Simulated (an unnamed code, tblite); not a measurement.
# Fac-[CrF3(NH3)3]- (CrF3H9N3−): which spin state is lowest, part 3 of 4

Is the triplet the ground state of fac-[CrF3(NH3)3]- (CrF3H9N3−)? Other spin states are computed and compared level by level.

unnamed code, Gaussian basis; as each input shows. Earlier steps stand in the parts before.

## 18. Quintet, first pass, PBE-D4/def2-SVP

File in.yaml:

```yaml
crystal:
  periodic: [false, false, false]
  atoms:
    - {symbol: Cr, position_ang: [0.454013, 0.457982, 0.449554]}
    - {symbol: F, position_ang: [0.319963, 0.325690, 2.307572]}
    - {symbol: N, position_ang: [0.478020, 0.479035, -1.653087]}
    - {symbol: H, position_ang: [1.453439, 0.290011, -1.885126]}
    - {symbol: H, position_ang: [0.258150, 1.445495, -1.894808]}
    - {symbol: H, position_ang: [-0.133196, -0.157020, -2.168948]}
    - {symbol: F, position_ang: [2.310965, 0.319999, 0.299998]}
    - {symbol: N, position_ang: [-1.648015, 0.484920, 0.490552]}
    - {symbol: H, position_ang: [-1.883043, 1.456606, 0.286736]}
    - {symbol: H, position_ang: [-1.877648, 0.282675, 1.463796]}
    - {symbol: H, position_ang: [-2.170603, -0.138136, -0.128186]}
    - {symbol: F, position_ang: [0.306315, 2.313448, 0.298039]}
    - {symbol: N, position_ang: [0.494285, -1.643954, 0.495112]}
    - {symbol: H, position_ang: [1.470276, -1.869321, 0.301015]}
    - {symbol: H, position_ang: [-0.117701, -2.173272, -0.128854]}
    - {symbol: H, position_ang: [0.284798, -1.874147, 1.466666]}
basis:
  gaussian: {orbitals: def2-SVP, initial_orbitals: start.molden}
total_charge: -1
magnetization: {spin_polarized: true, initial_magnetization: 4}
hamiltonian: {xc: pbe, dispersion: d4}
output: {orbitals: {seedname: orbitals}}
```

The run is started by

```
$ dft run in.yaml --threads 4 --pin off --events-out ev --progress --plain --max-ram 8704MiB
```

Log (excerpt; [...] marks lines left out):

```text
Functional definition: PBE
  name "PBE"
  cite "Perdew, Burke & Ernzerhof, Phys. Rev. Lett. 77, 3865 (1996) doi:10.1103/PhysRevLett.77.3865"
  parent pbe
[...]
1879 factors; their error is unknown
[...]
mean field -41160.74855522 eV, -1512.6296096469 hartree, gradient 1.9e-5 eV, S^2 6.015213; 3 other end points of the search recorded, 0 dependent functions left out
reference -41160.74863277 eV, -1512.6296124968 hartree; 43, 39 occupied and 117, 121 virtual orbitals, 1879 factors
Total energy: -41161.15344442 eV, -1512.6444890505 hartree
```

Run time: 8.5 s. Hardware: 4 threads of Arm Neoverse V1, shared host.

From the report: HOMO 2.72 eV, LUMO 3.08 eV (over both spins); ⟨S²⟩ 6.015 (pure: 6.00). Doubts: highest occupied level lies above zero.

## 19. Quintet, GFN1-xTB

Tight binding, by tblite at 300 K electronic temperature and without a spin-polarisation term:

```python
tblite.interface.Calculator('GFN1-xTB', numbers, positions, charge=-1, uhf=4).singlepoint()
```

Energy -871.2651 eV.

## 20. Quintet, GFN2-xTB

Tight binding, by tblite at 300 K electronic temperature and without a spin-polarisation term:

```python
tblite.interface.Calculator('GFN2-xTB', numbers, positions, charge=-1, uhf=4).singlepoint()
```

Energy -808.9550 eV.

## 21. Quintet, PBE0-D4/def2-TZVPD

Changes to in.yaml since step 18:

```diff
@@ -20,6 +20,7 @@
 basis:
-  gaussian: {orbitals: def2-SVP, initial_orbitals: start.molden}
+  gaussian: {orbitals: def2-TZVPD, initial_orbitals: start.molden}
 total_charge: -1
 magnetization: {spin_polarized: true, initial_magnetization: 4}
-hamiltonian: {xc: pbe, dispersion: d4}
+hamiltonian: {xc: pbe0, dispersion: d4}
+scf: {omitted_lower_state_checks: [starts]}
 output: {orbitals: {seedname: orbitals}}
```

Launched as before.

Log (excerpt; [...] marks lines left out):

```text
Functional definition: PBE0
  name "PBE0"
  cite "Adamo & Barone, J. Chem. Phys. 110, 6158 (1999) doi:10.1063/1.478522"
  cite "Perdew, Burke & Ernzerhof, Phys. Rev. Lett. 77, 3865 (1996) doi:10.1103/PhysRevLett.77.3865"
  parent pbe
[...]
2083 factors; their error is unknown
[...]
mean field -41182.58914905 eV, -1513.4322366662 hartree, gradient 1.9e-5 eV, S^2 6.015250; 0 other end points of the search recorded, 0 dependent functions left out
reference -41182.58920054 eV, -1513.4322385583 hartree; 43, 39 occupied and 317, 321 virtual orbitals, 2083 factors
Total energy: -41182.93296636 eV, -1513.4448717190 hartree
Checks for a lower state left out: starts
```

It took 61 s on 4 threads of Arm Neoverse V1, shared host; peak memory 2.3 GiB.

HOMO 1.02 eV, LUMO 2.52 eV (over both spins); ⟨S²⟩ 6.015 (pure: 6.00). Doubts: highest occupied level lies above zero.

## 22. Quintet, PBE-D4/def2-TZVPD

Changes to in.yaml since step 21:

```diff
@@ -23,3 +23,3 @@
 magnetization: {spin_polarized: true, initial_magnetization: 4}
-hamiltonian: {xc: pbe0, dispersion: d4}
+hamiltonian: {xc: pbe, dispersion: d4}
 scf: {omitted_lower_state_checks: [starts]}
```

Same command.

Log (excerpt; [...] marks lines left out):

```text
Functional definition: PBE
  name "PBE"
  cite "Perdew, Burke & Ernzerhof, Phys. Rev. Lett. 77, 3865 (1996) doi:10.1103/PhysRevLett.77.3865"
  parent pbe
[...]
2029 factors; their error is unknown
[...]
mean field -41182.20783838 eV, -1513.4182237575 hartree, gradient 5.1e-5 eV, S^2 6.014624; 0 other end points of the search recorded, 0 dependent functions left out
reference -41182.20790602 eV, -1513.4182262432 hartree; 43, 39 occupied and 317, 321 virtual orbitals, 2029 factors
Total energy: -41182.61271767 eV, -1513.4331027970 hartree
Checks for a lower state left out: starts
```

It took 22 s on 4 threads of Arm Neoverse V1, shared host; peak memory 0.84 GiB.

From the report: HOMO 1.39 eV, LUMO 1.90 eV (over both spins); ⟨S²⟩ 6.015 (pure: 6.00). Doubts: highest occupied level lies above zero.

## 23. Quintet, r2SCAN-D4/def2-TZVPD

Changes to in.yaml since step 22:

```diff
@@ -23,3 +23,3 @@
 magnetization: {spin_polarized: true, initial_magnetization: 4}
-hamiltonian: {xc: pbe, dispersion: d4}
+hamiltonian: {xc: r2scan, dispersion: d4}
 scf: {omitted_lower_state_checks: [starts]}
```

The command is unchanged.

Log (excerpt; [...] marks lines left out):

```text
Functional definition: r2SCAN
  name "r2SCAN"
  cite "Furness, Kaplan, Ning, Perdew & Sun, J. Phys. Chem. Lett. 11, 8208 (2020) doi:10.1021/acs.jpclett.0c02405"
  cite "Furness, Kaplan, Ning, Perdew & Sun, J. Phys. Chem. Lett. 11, 9248 (2020) doi:10.1021/acs.jpclett.0c03077"
  parent r2scan
[...]
2029 factors; their error is unknown
[...]
mean field -41195.57056058 eV, -1513.9092947407 hartree, gradient 2.5e-5 eV, S^2 6.013266; 0 other end points of the search recorded, 0 dependent functions left out
reference -41195.57060547 eV, -1513.9092963905 hartree; 43, 39 occupied and 317, 321 virtual orbitals, 2029 factors
Total energy: -41195.67725853 eV, -1513.9132158180 hartree
Checks for a lower state left out: starts
```

It took 37 s on 4 threads of Arm Neoverse V1, shared host; peak memory 0.95 GiB.

From the report: HOMO 1.40 eV, LUMO 2.30 eV (over both spins); ⟨S²⟩ 6.013 (pure: 6.00). Doubts: highest occupied level lies above zero.

## 24. Quintet, B2PLYP/def2-TZVPD

Changes to in.yaml since step 23:

```diff
@@ -23,4 +23,3 @@
 magnetization: {spin_polarized: true, initial_magnetization: 4}
-hamiltonian: {xc: r2scan, dispersion: d4}
+hamiltonian: {xc: {name: B2PLYP}}
 scf: {omitted_lower_state_checks: [starts]}
-output: {orbitals: {seedname: orbitals}}
```

Launched as before.

Log (excerpt; [...] marks lines left out):

```text
Functional definition: B2PLYP
  name "B2PLYP"
  cite "Grimme, J. Chem. Phys. 124, 034108 (2006) doi:10.1063/1.2148954"
  cite "Becke, Phys. Rev. A 38, 3098 (1988) doi:10.1103/PhysRevA.38.3098"
  cite "Lee, Yang & Parr, Phys. Rev. B 37, 785 (1988) doi:10.1103/PhysRevB.37.785"
[...]
2632 factors; integrals over basis functions are off by at most 1.2e-3 eV
[...]
mean field -41171.51958254 eV, -1513.0254376002 hartree, gradient 3.0e-6 eV, S^2 6.012162; 0 other end points of the search recorded, 0 dependent functions left out
11 core orbitals not correlated: weight in the atoms' cores, before any rotation towards them, 1.000 or more for the frozen orbitals, at most 0.000 for the correlated occupied ones
reference -41171.51978268 eV, -1513.0254449550 hartree; 32, 28 occupied and 317, 321 virtual orbitals, 2632 factors
second order -61.44371065 eV of doubles, -0.00000000 eV of singles
Total energy: -41188.10958455 eV, -1513.6351089290 hartree
Checks for a lower state left out: starts
```

Wall time 56 s (4 threads of Arm Neoverse V1, shared host); peak memory 2.2 GiB.

Report: ⟨S²⟩ 6.012 (pure: 6.00).

## 25. Quintet, LDA/def2-TZVPD

Changes to in.yaml since step 24:

```diff
@@ -23,3 +23,4 @@
 magnetization: {spin_polarized: true, initial_magnetization: 4}
-hamiltonian: {xc: {name: B2PLYP}}
+hamiltonian: {xc: lda}
 scf: {omitted_lower_state_checks: [starts]}
+output: {orbitals: {seedname: orbitals}}
```

Same command.

Log (excerpt; [...] marks lines left out):

```text
Functional definition: SPW92
  name "SPW92"
  cite "Dirac, Proc. Camb. Phil. Soc. 26, 376 (1930) doi:10.1017/S0305004100016108"
  cite "Slater, Phys. Rev. 81, 385 (1951) doi:10.1103/PhysRev.81.385"
  cite "Perdew & Wang, Phys. Rev. B 45, 13244 (1992) doi:10.1103/PhysRevB.45.13244"
[...]
2029 factors; their error is unknown
[...]
mean field -41051.16475392 eV, -1508.6024792276 hartree, gradient 2.2e-5 eV, S^2 6.018103; 0 other end points of the search recorded, 0 dependent functions left out
reference -41051.16480868 eV, -1508.6024812402 hartree; 43, 39 occupied and 317, 321 virtual orbitals, 2029 factors
Total energy: -41051.16480868 eV, -1508.6024812402 hartree
Checks for a lower state left out: starts
```

Wall time 8.5 s (4 threads of Arm Neoverse V1, shared host); peak memory 0.82 GiB.

From the report: HOMO 1.30 eV, LUMO 1.72 eV (over both spins); ⟨S²⟩ 6.018 (pure: 6.00). Doubts: highest occupied level lies above zero.

## 26. Quintet, PBE-QIDH/def2-TZVPD

Changes to in.yaml since step 25:

```diff
@@ -23,4 +23,3 @@
 magnetization: {spin_polarized: true, initial_magnetization: 4}
-hamiltonian: {xc: lda}
+hamiltonian: {xc: {name: PBE-QIDH}}
 scf: {omitted_lower_state_checks: [starts]}
-output: {orbitals: {seedname: orbitals}}
```

Same command.

Log (excerpt; [...] marks lines left out):

```text
Functional definition: PBE-QIDH
  name "PBE-QIDH"
  cite "Brémond, Sancho-García, Pérez-Jiménez & Adamo, J. Chem. Phys. 141, 031101 (2014) doi:10.1063/1.4890314"
  cite "Perdew, Burke & Ernzerhof, Phys. Rev. Lett. 77, 3865 (1996) doi:10.1103/PhysRevLett.77.3865"
[...]
2632 factors; integrals over basis functions are off by at most 1.2e-3 eV
[...]
mean field -41157.97479078 eV, -1512.5276756839 hartree, gradient 9.6e-6 eV, S^2 6.012760; 0 other end points of the search recorded, 0 dependent functions left out
11 core orbitals not correlated: weight in the atoms' cores, before any rotation towards them, 1.000 or more for the frozen orbitals, at most 0.000 for the correlated occupied ones
reference -41157.97481220 eV, -1512.5276764711 hartree; 32, 28 occupied and 317, 321 virtual orbitals, 2632 factors
second order -56.76731211 eV of doubles, -0.00000000 eV of singles
Total energy: -41176.89724957 eV, -1513.2230632183 hartree
Checks for a lower state left out: starts
```

It took 62 s on 4 threads of Arm Neoverse V1, shared host; peak memory 2.2 GiB.

Report: ⟨S²⟩ 6.013 (pure: 6.00).

## 27. Quintet, LC-ωPBE(0.10)/def2-SVPD

Changes to in.yaml since step 26:

```diff
@@ -20,6 +20,7 @@
 basis:
-  gaussian: {orbitals: def2-TZVPD, initial_orbitals: start.molden}
+  gaussian: {orbitals: def2-SVPD, initial_orbitals: start.molden}
 total_charge: -1
 magnetization: {spin_polarized: true, initial_magnetization: 4}
-hamiltonian: {xc: {name: PBE-QIDH}}
+hamiltonian: {xc: {name: LC-wPBE, parameters: {omega: 0.1/bohr}}}
 scf: {omitted_lower_state_checks: [starts]}
+output: {orbitals: {seedname: orbitals}}
```

Same command.

Log (excerpt; [...] marks lines left out):

```text
Functional definition: LC-wPBE
  name "LC-wPBE"
  cite "Vydrov & Scuseria, J. Chem. Phys. 125, 234109 (2006) doi:10.1063/1.2409292"
  cite "Heyd & Scuseria, J. Chem. Phys. 120, 7274 (2004) doi:10.1063/1.1668634"
  cite "Ernzerhof & Perdew, J. Chem. Phys. 109, 3313 (1998) doi:10.1063/1.476928"
  cite "Perdew, Burke & Ernzerhof, Phys. Rev. Lett. 77, 3865 (1996) doi:10.1103/PhysRevLett.77.3865"
  parent pbe
[...]
  with omega = 0.1/bohr from the input
[...]
2051 factors; their error is unknown
206 factors; integrals over basis functions are off by at most 2.5e-7 eV
[...]
mean field -41166.97983461 eV, -1512.8586049409 hartree, gradient 1.7e-5 eV, S^2 6.013487; 0 other end points of the search recorded, 0 dependent functions left out
reference -41166.97983484 eV, -1512.8586049493 hartree; 43, 39 occupied and 192, 196 virtual orbitals, 2051 factors
Total energy: -41166.97983484 eV, -1512.8586049493 hartree
Checks for a lower state left out: starts
```

Wall time 16 s (4 threads of Arm Neoverse V1, shared host).

From the report: HOMO 0.31 eV, LUMO 3.20 eV (over both spins); ⟨S²⟩ 6.013 (pure: 6.00). Doubts: highest occupied level lies above zero.

## 28. Quintet, LC-ωPBE(0.15)/def2-SVPD

Changes to in.yaml since step 27:

```diff
@@ -23,3 +23,3 @@
 magnetization: {spin_polarized: true, initial_magnetization: 4}
-hamiltonian: {xc: {name: LC-wPBE, parameters: {omega: 0.1/bohr}}}
+hamiltonian: {xc: {name: LC-wPBE, parameters: {omega: 0.15/bohr}}}
 scf: {omitted_lower_state_checks: [starts]}
```

Same command.

Log (excerpt; [...] marks lines left out):

```text
Functional definition: LC-wPBE
  name "LC-wPBE"
  cite "Vydrov & Scuseria, J. Chem. Phys. 125, 234109 (2006) doi:10.1063/1.2409292"
  cite "Heyd & Scuseria, J. Chem. Phys. 120, 7274 (2004) doi:10.1063/1.1668634"
  cite "Ernzerhof & Perdew, J. Chem. Phys. 109, 3313 (1998) doi:10.1063/1.476928"
  cite "Perdew, Burke & Ernzerhof, Phys. Rev. Lett. 77, 3865 (1996) doi:10.1103/PhysRevLett.77.3865"
  parent pbe
[...]
  with omega = 0.15/bohr from the input
[...]
2051 factors; their error is unknown
311 factors; integrals over basis functions are off by at most 5.8e-7 eV
[...]
mean field -41167.52748943 eV, -1512.8787308841 hartree, gradient 1.7e-5 eV, S^2 6.013341; 0 other end points of the search recorded, 0 dependent functions left out
reference -41167.52748952 eV, -1512.8787308874 hartree; 43, 39 occupied and 192, 196 virtual orbitals, 2051 factors
Total energy: -41167.52748952 eV, -1512.8787308874 hartree
Checks for a lower state left out: starts
```

It took 13 s on 4 threads of Arm Neoverse V1, shared host.

HOMO 0.10 eV, LUMO 3.56 eV (over both spins); ⟨S²⟩ 6.013 (pure: 6.00). Doubts: highest occupied level lies above zero.

## 29. Quintet, LC-ωPBE(0.20)/def2-SVPD

Changes to in.yaml since step 28:

```diff
@@ -23,3 +23,3 @@
 magnetization: {spin_polarized: true, initial_magnetization: 4}
-hamiltonian: {xc: {name: LC-wPBE, parameters: {omega: 0.15/bohr}}}
+hamiltonian: {xc: {name: LC-wPBE, parameters: {omega: 0.2/bohr}}}
 scf: {omitted_lower_state_checks: [starts]}
```

Same command.

Log (excerpt; [...] marks lines left out):

```text
Functional definition: LC-wPBE
  name "LC-wPBE"
  cite "Vydrov & Scuseria, J. Chem. Phys. 125, 234109 (2006) doi:10.1063/1.2409292"
  cite "Heyd & Scuseria, J. Chem. Phys. 120, 7274 (2004) doi:10.1063/1.1668634"
  cite "Ernzerhof & Perdew, J. Chem. Phys. 109, 3313 (1998) doi:10.1063/1.476928"
  cite "Perdew, Burke & Ernzerhof, Phys. Rev. Lett. 77, 3865 (1996) doi:10.1103/PhysRevLett.77.3865"
  parent pbe
[...]
  with omega = 0.2/bohr from the input
[...]
2051 factors; their error is unknown
431 factors; integrals over basis functions are off by at most 1.7e-6 eV
[...]
mean field -41168.22509786 eV, -1512.9043675211 hartree, gradient 1.3e-5 eV, S^2 6.013234; 0 other end points of the search recorded, 0 dependent functions left out
reference -41168.22509791 eV, -1512.9043675229 hartree; 43, 39 occupied and 192, 196 virtual orbitals, 2051 factors
Total energy: -41168.22509791 eV, -1512.9043675229 hartree
Checks for a lower state left out: starts
```

It took 13 s on 4 threads of Arm Neoverse V1, shared host.

From the report: HOMO 0.02 eV, LUMO 3.79 eV (over both spins); ⟨S²⟩ 6.013 (pure: 6.00). Doubts: highest occupied level lies above zero.

## 30. Quintet, LC-ωPBE(0.30)/def2-SVPD

Changes to in.yaml since step 29:

```diff
@@ -23,3 +23,3 @@
 magnetization: {spin_polarized: true, initial_magnetization: 4}
-hamiltonian: {xc: {name: LC-wPBE, parameters: {omega: 0.2/bohr}}}
+hamiltonian: {xc: {name: LC-wPBE, parameters: {omega: 0.3/bohr}}}
 scf: {omitted_lower_state_checks: [starts]}
```

Same command.

Log (excerpt; [...] marks lines left out):

```text
Functional definition: LC-wPBE
  name "LC-wPBE"
  cite "Vydrov & Scuseria, J. Chem. Phys. 125, 234109 (2006) doi:10.1063/1.2409292"
  cite "Heyd & Scuseria, J. Chem. Phys. 120, 7274 (2004) doi:10.1063/1.1668634"
  cite "Ernzerhof & Perdew, J. Chem. Phys. 109, 3313 (1998) doi:10.1063/1.476928"
  cite "Perdew, Burke & Ernzerhof, Phys. Rev. Lett. 77, 3865 (1996) doi:10.1103/PhysRevLett.77.3865"
  parent pbe
[...]
  with omega = 0.3/bohr from the input
[...]
2051 factors; their error is unknown
742 factors; integrals over basis functions are off by at most 1.1e-5 eV
[...]
mean field -41169.81693695 eV, -1512.9628665286 hartree, gradient 1.7e-5 eV, S^2 6.013133; 0 other end points of the search recorded, 0 dependent functions left out
reference -41169.81693697 eV, -1512.9628665294 hartree; 43, 39 occupied and 192, 196 virtual orbitals, 2051 factors
Total energy: -41169.81693697 eV, -1512.9628665294 hartree
Checks for a lower state left out: starts
```

It took 14 s on 4 threads of Arm Neoverse V1, shared host; peak memory 0.82 GiB.

From the report: HOMO -0.01 eV, LUMO 4.02 eV (over both spins); ⟨S²⟩ 6.013 (pure: 6.00).

## 31. Quintet, HF/STO-3G

Changes to in.yaml since step 30:

```diff
@@ -20,6 +20,6 @@
 basis:
-  gaussian: {orbitals: def2-SVPD, initial_orbitals: start.molden}
+  gaussian: {orbitals: STO-3G, initial_orbitals: start.molden}
 total_charge: -1
 magnetization: {spin_polarized: true, initial_magnetization: 4}
-hamiltonian: {xc: {name: LC-wPBE, parameters: {omega: 0.3/bohr}}}
+hamiltonian: {xc: hf}
 scf: {omitted_lower_state_checks: [starts]}
```

The command is unchanged.

Log (excerpt; [...] marks lines left out):

```text
Functional definition: HF
  name "HF"
  cite "Fock, Z. Phys. 61, 126 (1930) doi:10.1007/BF01340294"
  parent pbe
[...]
817 factors; integrals over basis functions are off by at most 1.7e-4 eV
[...]
mean field -40617.24394912 eV, -1492.6561837733 hartree, gradient 7.5e-6 eV, S^2 6.005122; 0 other end points of the search recorded, 0 dependent functions left out
reference -40617.24394912 eV, -1492.6561837733 hartree; 43, 39 occupied and 14, 18 virtual orbitals, 817 factors
Total energy: -40617.24394912 eV, -1492.6561837733 hartree
Checks for a lower state left out: starts
```

Run time: 1.7 s. Hardware: 4 threads of Arm Neoverse V1, shared host.

Report: HOMO 9.94 eV, LUMO 19.49 eV (over both spins); ⟨S²⟩ 6.005 (pure: 6.00). Doubts: highest occupied level lies above zero.

## 32. Quintet, MP2/def2-SVPD

Changes to in.yaml since step 31:

```diff
@@ -20,6 +20,6 @@
 basis:
-  gaussian: {orbitals: STO-3G, initial_orbitals: start.molden}
+  gaussian: {orbitals: def2-SVPD, initial_orbitals: start.molden}
 total_charge: -1
 magnetization: {spin_polarized: true, initial_magnetization: 4}
-hamiltonian: {xc: hf}
+correlation: {method: mp2}
 scf: {omitted_lower_state_checks: [starts]}
```

Launched as before.

Log (excerpt; [...] marks lines left out):

```text
Functional definition: HF
  name "HF"
  cite "Fock, Z. Phys. 61, 126 (1930) doi:10.1007/BF01340294"
  parent pbe
[...]
2333 factors; integrals over basis functions are off by at most 9.4e-4 eV
[...]
mean field -41088.01010315 eV, -1509.9565208371 hartree, gradient 3.0e-6 eV, S^2 6.012289; 0 other end points of the search recorded, 0 dependent functions left out
11 core orbitals not correlated: weight in the atoms' cores, before any rotation towards them, 1.000 or more for the frozen orbitals, at most 0.000 for the correlated occupied ones
reference -41088.01010315 eV, -1509.9565208371 hartree; 32, 28 occupied and 192, 196 virtual orbitals, 2333 factors
second order -41.11531110 eV of doubles, -0.00000000 eV of singles
Total energy: -41129.12541425 eV, -1511.4674806510 hartree
Checks for a lower state left out: starts
```

It took 18 s on 4 threads of Arm Neoverse V1, shared host; peak memory 1.1 GiB.

From the report: Hartree-Fock HOMO 0.40 eV, LUMO 4.70 eV (over both spins); ⟨S²⟩ 6.012 (pure: 6.00). Doubts: highest occupied level lies above zero.

(Part 3 of 4 ends here.)
